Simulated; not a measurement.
# C2H7InS: single points with varied inputs, part 2 of 2

Gaussian basis; the settings change from run to run. Earlier steps stand in the parts before.

**7. CAM-B3LYP/def2-mTZVPP**

Options: atoms shaken by 0.15 Å, D4 dispersion.

The input, in.yaml:

```yaml
crystal:
  periodic: [false, false, false]
  atoms:
    - {symbol: C, position_ang: [-1.095265, 0.668250, 0.366764]}
    - {symbol: C, position_ang: [0.495421, 0.326719, 0.743279]}
    - {symbol: In, position_ang: [1.552546, -0.958247, -0.560530]}
    - {symbol: S, position_ang: [0.214174, -1.776881, -2.085144]}
    - {symbol: H, position_ang: [-1.881138, -0.117321, 0.326447]}
    - {symbol: H, position_ang: [-1.967384, 1.581785, 1.316868]}
    - {symbol: H, position_ang: [-1.162581, 1.185233, -0.499364]}
    - {symbol: H, position_ang: [0.932563, 1.523118, 1.091586]}
    - {symbol: H, position_ang: [0.213327, 0.160996, 2.042728]}
    - {symbol: H, position_ang: [3.061257, -1.600001, -0.147009]}
    - {symbol: H, position_ang: [-1.009477, -1.328498, -1.875851]}
basis:
  gaussian: {orbitals: def2-mTZVPP}
hamiltonian: {xc: {name: CAM-B3LYP}, dispersion: d4}
output: {forces: true}
```

The run is started by

```bash
dft run in.yaml --threads 4 --pin off --events-out ev --progress --plain --max-ram 10444MiB
```

The program printed, cut to the lines that bear on the results:

```text
Functional definition: CAM-B3LYP
  name "CAM-B3LYP"
  cite "Yanai, Tew & Handy, Chem. Phys. Lett. 393, 51 (2004) doi:10.1016/j.cplett.2004.06.011"
  cite "Iikura, Tsuneda, Yanai & Hirao, J. Chem. Phys. 115, 3540 (2001) doi:10.1063/1.1383587"
  cite "Becke, Phys. Rev. A 38, 3098 (1988) doi:10.1103/PhysRevA.38.3098"
  cite "Lee, Yang & Parr, Phys. Rev. B 37, 785 (1988) doi:10.1103/PhysRevB.37.785"
  cite "Vosko, Wilk & Nusair, Can. J. Phys. 58, 1200 (1980) doi:10.1139/p80-159"
[...]
  # Exact exchange under (alpha + beta erf(omega r))/r, Becke's under what is left of 1/r.
[...]
1368 factors; integrals over basis functions are off by at most 1.1e-3 eV
409 factors; integrals over basis functions are off by at most 1.1e-5 eV
[...]
mean field -18192.67789909 eV, -668.5685813516 hartree, gradient 8.2e-5 eV, S^2 0.000000; 0 other end points of the search recorded, 0 dependent functions left out
[...]
Atom 1 at     0.495421     0.326719     0.743279 Å, force    -3.881799     5.087036     6.242048 eV/Å
Atom 2 at     1.552546    -0.958247    -0.560530 Å, force     1.624500     0.970984     3.051541 eV/Å
Atom 3 at     0.214174    -1.776881    -2.085144 Å, force    -1.342316    -2.060784    -3.266111 eV/Å
Atom 4 at    -1.881138    -0.117321     0.326447 Å, force     1.204200    -0.143256     0.148071 eV/Å
Atom 5 at    -1.967384     1.581785     1.316868 Å, force     3.034054    -2.392085    -2.412233 eV/Å
Atom 6 at    -1.162581     1.185233    -0.499364 Å, force    -0.189651     1.824636    -2.794258 eV/Å
Atom 7 at     0.932563     1.523118     1.091586 Å, force    -0.830758    -3.498331    -1.801425 eV/Å
Atom 8 at     0.213327     0.160996     2.042728 Å, force     1.607902    -0.675961    -3.800490 eV/Å
Atom 9 at     3.061257    -1.600001    -0.147009 Å, force     0.231611     0.063210    -0.289885 eV/Å
Atom 10 at    -1.009477    -1.328498    -1.875851 Å, force    -0.365484     0.553434     0.447413 eV/Å
Dipole moment:     0.086435     0.109095     0.010708 e Å
```

Run time: 2.6 s. Hardware: 4 threads of AMD EPYC 7B13, shared host; peak memory 0.41 GiB.

Largest force 8.939 eV/Å, dipole 0.67 D.

**8. wPBEh/def2-SVPD**

Options: a grid of angular degree 23, a point charge of 0.50 e beside it.

The input, in.yaml:

```yaml
crystal:
  periodic: [false, false, false]
  atoms:
    - {symbol: C, position_ang: [-1.101162, 0.724639, 0.372824]}
    - {symbol: C, position_ang: [0.313028, 0.486356, 0.877910]}
    - {symbol: In, position_ang: [1.481109, -0.858491, -0.339393]}
    - {symbol: S, position_ang: [0.337071, -1.753024, -2.251806]}
    - {symbol: H, position_ang: [-1.678210, -0.202643, 0.325921]}
    - {symbol: H, position_ang: [-1.649215, 1.412227, 1.025160]}
    - {symbol: H, position_ang: [-1.107358, 1.159187, -0.630240]}
    - {symbol: H, position_ang: [0.874369, 1.423269, 0.940709]}
    - {symbol: H, position_ang: [0.307167, 0.070482, 1.889830]}
    - {symbol: H, position_ang: [3.098135, -1.417363, -0.195818]}
    - {symbol: H, position_ang: [-0.809533, -1.101740, -1.994497]}
basis:
  gaussian: {orbitals: def2-SVPD, final_grid: {core_spheres: 8, valence_spheres: 7, degree: 23}, point_charges: [{charge: 0.50, position_ang: [6.174, 0.614, -0.774]}]}
hamiltonian: {xc: {name: wPBEh}}
output: {forces: true}
```

Same command.

The program printed, cut to the lines that bear on the results:

```text
Functional definition: wPBEh
  name "wPBEh"
  cite "Heyd, Scuseria & Ernzerhof, J. Chem. Phys. 118, 8207 (2003) doi:10.1063/1.1564060"
  cite "Krukau, Vydrov, Izmaylov & Scuseria, J. Chem. Phys. 125, 224106 (2006) doi:10.1063/1.2404663"
  cite "Heyd & Scuseria, J. Chem. Phys. 120, 7274 (2004) doi:10.1063/1.1668634"
  cite "Ernzerhof & Perdew, J. Chem. Phys. 109, 3313 (1998) doi:10.1063/1.476928"
  cite "Perdew, Burke & Ernzerhof, Phys. Rev. Lett. 77, 3865 (1996) doi:10.1103/PhysRevLett.77.3865"
  parent pbe
[...]
1630 factors; integrals over basis functions are off by at most 1.2e-3 eV
198 factors; integrals over basis functions are off by at most 7.3e-7 eV
[...]
mean field -18187.34464121 eV, -668.3725877394 hartree, gradient 5.0e-5 eV, S^2 0.000000; 0 other end points of the search recorded, 0 dependent functions left out
[...]
Atom 1 at     0.313028     0.486356     0.877910 Å, force    -0.113969    -0.011413    -0.097613 eV/Å
Atom 2 at     1.481109    -0.858491    -0.339393 Å, force    -0.151587     0.019302     0.123784 eV/Å
Atom 3 at     0.337071    -1.753024    -2.251806 Å, force     0.155850    -0.238424    -0.278885 eV/Å
Atom 4 at    -1.678210    -0.202643     0.325921 Å, force    -0.133604    -0.182006     0.002685 eV/Å
Atom 5 at    -1.649215     1.412227     1.025160 Å, force    -0.086696     0.129016     0.136569 eV/Å
Atom 6 at    -1.107358     1.159187    -0.630240 Å, force    -0.020185     0.105721    -0.205876 eV/Å
Atom 7 at     0.874369     1.423269     0.940709 Å, force     0.118097     0.238420     0.036143 eV/Å
Atom 8 at     0.307167     0.070482     1.889830 Å, force     0.005916    -0.090439     0.237324 eV/Å
Atom 9 at     3.098135    -1.417363    -0.195818 Å, force     0.263506     0.006567    -0.019146 eV/Å
Atom 10 at    -0.809533    -1.101740    -1.994497 Å, force    -0.208983     0.120196     0.044650 eV/Å
Dipole moment:    -0.250370     0.309009     0.439738 e Å
```

Wall time 2.5 s (4 threads of AMD EPYC 7B13, shared host); peak memory 0.47 GiB.

Largest force 0.399 eV/Å, dipole 2.85 D.

**9. r2SCAN/def2-SVPD**

This run has atoms shaken by 0.03 Å, a grid of angular degree 23.

The input, in.yaml:

```yaml
crystal:
  periodic: [false, false, false]
  atoms:
    - {symbol: C, position_ang: [-1.118056, 0.733550, 0.396703]}
    - {symbol: C, position_ang: [0.311480, 0.394804, 0.873135]}
    - {symbol: In, position_ang: [1.507640, -0.838539, -0.348402]}
    - {symbol: S, position_ang: [0.307602, -1.733080, -2.213035]}
    - {symbol: H, position_ang: [-1.683513, -0.161056, 0.335596]}
    - {symbol: H, position_ang: [-1.632822, 1.440130, 0.986867]}
    - {symbol: H, position_ang: [-1.079783, 1.124975, -0.660351]}
    - {symbol: H, position_ang: [0.849308, 1.463206, 0.922462]}
    - {symbol: H, position_ang: [0.287549, 0.086131, 1.880291]}
    - {symbol: H, position_ang: [3.044863, -1.407874, -0.178546]}
    - {symbol: H, position_ang: [-0.797992, -1.105840, -2.005579]}
basis:
  gaussian: {orbitals: def2-SVPD, final_grid: {core_spheres: 8, valence_spheres: 7, degree: 23}}
hamiltonian: {xc: {name: r2SCAN}}
output: {forces: true}
```

Same command.

The program printed, cut to the lines that bear on the results:

```text
Functional definition: r2SCAN
  name "r2SCAN"
  cite "Furness, Kaplan, Ning, Perdew & Sun, J. Phys. Chem. Lett. 11, 8208 (2020) doi:10.1021/acs.jpclett.0c02405"
  cite "Furness, Kaplan, Ning, Perdew & Sun, J. Phys. Chem. Lett. 11, 9248 (2020) doi:10.1021/acs.jpclett.0c03077"
  parent r2scan
[...]
1409 factors; their error is unknown
[...]
mean field -18192.49780002 eV, -668.5619628329 hartree, gradient 1.5e-5 eV, S^2 0.000000; 0 other end points of the search recorded, 0 dependent functions left out
[...]
reference -18192.49781904 eV, -668.5619635318 hartree; 28, 28 occupied and 127, 127 virtual orbitals, 1409 factors
Total energy: -18192.49781904 eV, -668.5619635318 hartree
Atom 0 at    -1.118056     0.733550     0.396703 Å, force     1.927752    -0.448808    -2.166673 eV/Å
Atom 1 at     0.311480     0.394804     0.873135 Å, force     0.058096     3.975637    -1.072472 eV/Å
Atom 2 at     1.507640    -0.838539    -0.348402 Å, force    -0.460118    -0.051590     0.113040 eV/Å
Atom 3 at     0.307602    -1.733080    -2.213035 Å, force     1.543584    -1.196624    -0.855908 eV/Å
Atom 4 at    -1.683513    -0.161056     0.335596 Å, force    -1.044254    -1.178834     0.017421 eV/Å
Atom 5 at    -1.632822     1.440130     0.986867 Å, force    -0.630279     1.082081     1.077674 eV/Å
Atom 6 at    -1.079783     1.124975    -0.660351 Å, force    -0.109924    -0.126410     0.770435 eV/Å
Atom 7 at     0.849308     1.463206     0.922462 Å, force    -0.596738    -2.067807    -0.006407 eV/Å
Atom 8 at     0.287549     0.086131     1.880291 Å, force     0.115877    -0.724523     1.706791 eV/Å
Atom 9 at     3.044863    -1.407874    -0.178546 Å, force     0.888204    -0.274205     0.009006 eV/Å
Atom 10 at    -0.797992    -1.105840    -2.005579 Å, force    -1.692200     1.011082     0.407094 eV/Å
Dipole moment:     0.011783     0.329243     0.424192 e Å
```

Run time: 1.6 s. Hardware: 4 threads of AMD EPYC 7B13, shared host.

Largest force 4.118 eV/Å, dipole 2.58 D.

**10. BHLYP/ANO-RCC-VTZP**

Set apart from the defaults: coordinates scaled by 1.12, a point charge of 0.50 e beside it, D3(BJ) with three-body dispersion, high accuracy.

The input, in.yaml:

```yaml
crystal:
  periodic: [false, false, false]
  atoms:
    - {symbol: C, position_ang: [-1.233301, 0.811596, 0.417563]}
    - {symbol: C, position_ang: [0.350591, 0.544719, 0.983259]}
    - {symbol: In, position_ang: [1.658842, -0.961510, -0.380120]}
    - {symbol: S, position_ang: [0.377519, -1.963386, -2.522023]}
    - {symbol: H, position_ang: [-1.879595, -0.226960, 0.365031]}
    - {symbol: H, position_ang: [-1.847121, 1.581695, 1.148180]}
    - {symbol: H, position_ang: [-1.240241, 1.298290, -0.705869]}
    - {symbol: H, position_ang: [0.979293, 1.594061, 1.053594]}
    - {symbol: H, position_ang: [0.344027, 0.078940, 2.116610]}
    - {symbol: H, position_ang: [3.469911, -1.587447, -0.219316]}
    - {symbol: H, position_ang: [-0.906677, -1.233948, -2.233837]}
basis:
  gaussian: {orbitals: ANO-RCC-VTZP, point_charges: [{charge: 0.50, position_ang: [7.805, 0.278, 0.124]}]}
hamiltonian: {xc: {name: BHLYP}, dispersion: d3bjatm}
accuracy: high
output: {forces: true}
```

Same command.

The program printed, cut to the lines that bear on the results:

```text
Functional definition: BHLYP
  name "BHLYP"
  cite "Becke, J. Chem. Phys. 98, 1372 (1993) doi:10.1063/1.464304"
  cite "Becke, Phys. Rev. A 38, 3098 (1988) doi:10.1103/PhysRevA.38.3098"
  cite "Lee, Yang & Parr, Phys. Rev. B 37, 785 (1988) doi:10.1103/PhysRevB.37.785"
[...]
4989 factors; integrals over basis functions are off by at most 4.8e-9 eV
[...]
mean field -173079.17460389 eV, -6360.5423494147 hartree, gradient 5.0e-8 eV, S^2 0.000000; 0 other end points of the search recorded, 0 dependent functions left out
[...]
reference -173079.17464182 eV, -6360.5423508088 hartree; 42, 42 occupied and 218, 218 virtual orbitals, 4989 factors
Total energy: -173079.50548012 eV, -6360.5545088919 hartree
Relativity: scalar
Atom 0 at    -1.233301     0.811596     0.417563 Å, force    -0.451873     0.017231    -0.247827 eV/Å
Atom 1 at     0.350591     0.544719     0.983259 Å, force    -0.407929     1.008063     1.200375 eV/Å
Atom 2 at     1.658842    -0.961510    -0.380120 Å, force    -0.703363    -0.000271    -0.317481 eV/Å
Atom 3 at     0.377519    -1.963386    -2.522023 Å, force    -1.667325     2.159558     2.059933 eV/Å
Atom 4 at    -1.879595    -0.226960     0.365031 Å, force     1.966182     2.867925     0.198034 eV/Å
Atom 5 at    -1.847121     1.581695     1.148180 Å, force     1.871647    -2.156378    -1.953518 eV/Å
Atom 6 at    -1.240241     1.298290    -0.705869 Å, force     0.177196    -1.389299     3.183572 eV/Å
Atom 7 at     0.979293     1.594061     1.053594 Å, force    -1.820542    -2.873333    -0.282744 eV/Å
Atom 8 at     0.344027     0.078940     2.116610 Å, force    -0.082591     1.246471    -3.188784 eV/Å
Atom 9 at     3.469911    -1.587447    -0.219316 Å, force    -1.555117     0.597606    -0.123976 eV/Å
Atom 10 at    -0.906677    -1.233948    -2.233837 Å, force     2.677528    -1.462572    -0.521987 eV/Å
Dipole moment:    -0.120567     0.388450     0.547452 e Å
```

It took 3.6 min on 4 threads of AMD EPYC 7B13, shared host; peak memory 2.9 GiB.

Largest force 3.483 eV/Å, dipole 3.28 D.

**11. All runs side by side**

| level | charge | multiplicity | geometry | functions | energy (eV) | time |
| --- | --- | --- | --- | --- | --- | --- |
| B97/STO-3G | 0 | 1 | relaxed | 53 | -167565.431 | 1.4 s |
| r2SCAN/def2-SVPD | 0 | 3 | shaken | 155 | -18188.517 | 19 s |
| r2SCANh/def2-SVP | 0 | 1 | shaken | 107 | -18191.559 | 1.7 s |
| HSE06/def2-mTZVPP | 1 | 2 | relaxed | 136 | -18210.040 | 15 s |
| SVWN5/def2-mTZVPP | -1 | 2 | relaxed | 136 | -18132.220 | 2.2 s |
| CAM-B3LYP/def2-mTZVPP | 0 | 1 | shaken | 136 | -18192.905 | 2.6 s |
| wPBEh/def2-SVPD | 0 | 1 | relaxed, point charge | 155 | -18187.345 | 2.5 s |
| r2SCAN/def2-SVPD | 0 | 1 | shaken | 155 | -18192.498 | 1.6 s |
| BHLYP/ANO-RCC-VTZP | 0 | 1 | scaled, point charge | 260 | -173079.505 | 3.6 min |

**12. Summary of results**

The summary covers parts 1 to 2.

```
quantity                        value
    runs                            9
quickest            B97/STO-3G, 1.4 s
 slowest  BHLYP/ANO-RCC-VTZP, 3.6 min
```

What this shows: The runs differ in state or geometry as well as level, so their energies can't be set against each other. BHLYP/ANO-RCC-VTZP took 162 times as long as B97/STO-3G. The jobs differ in tasks and options as well as level.
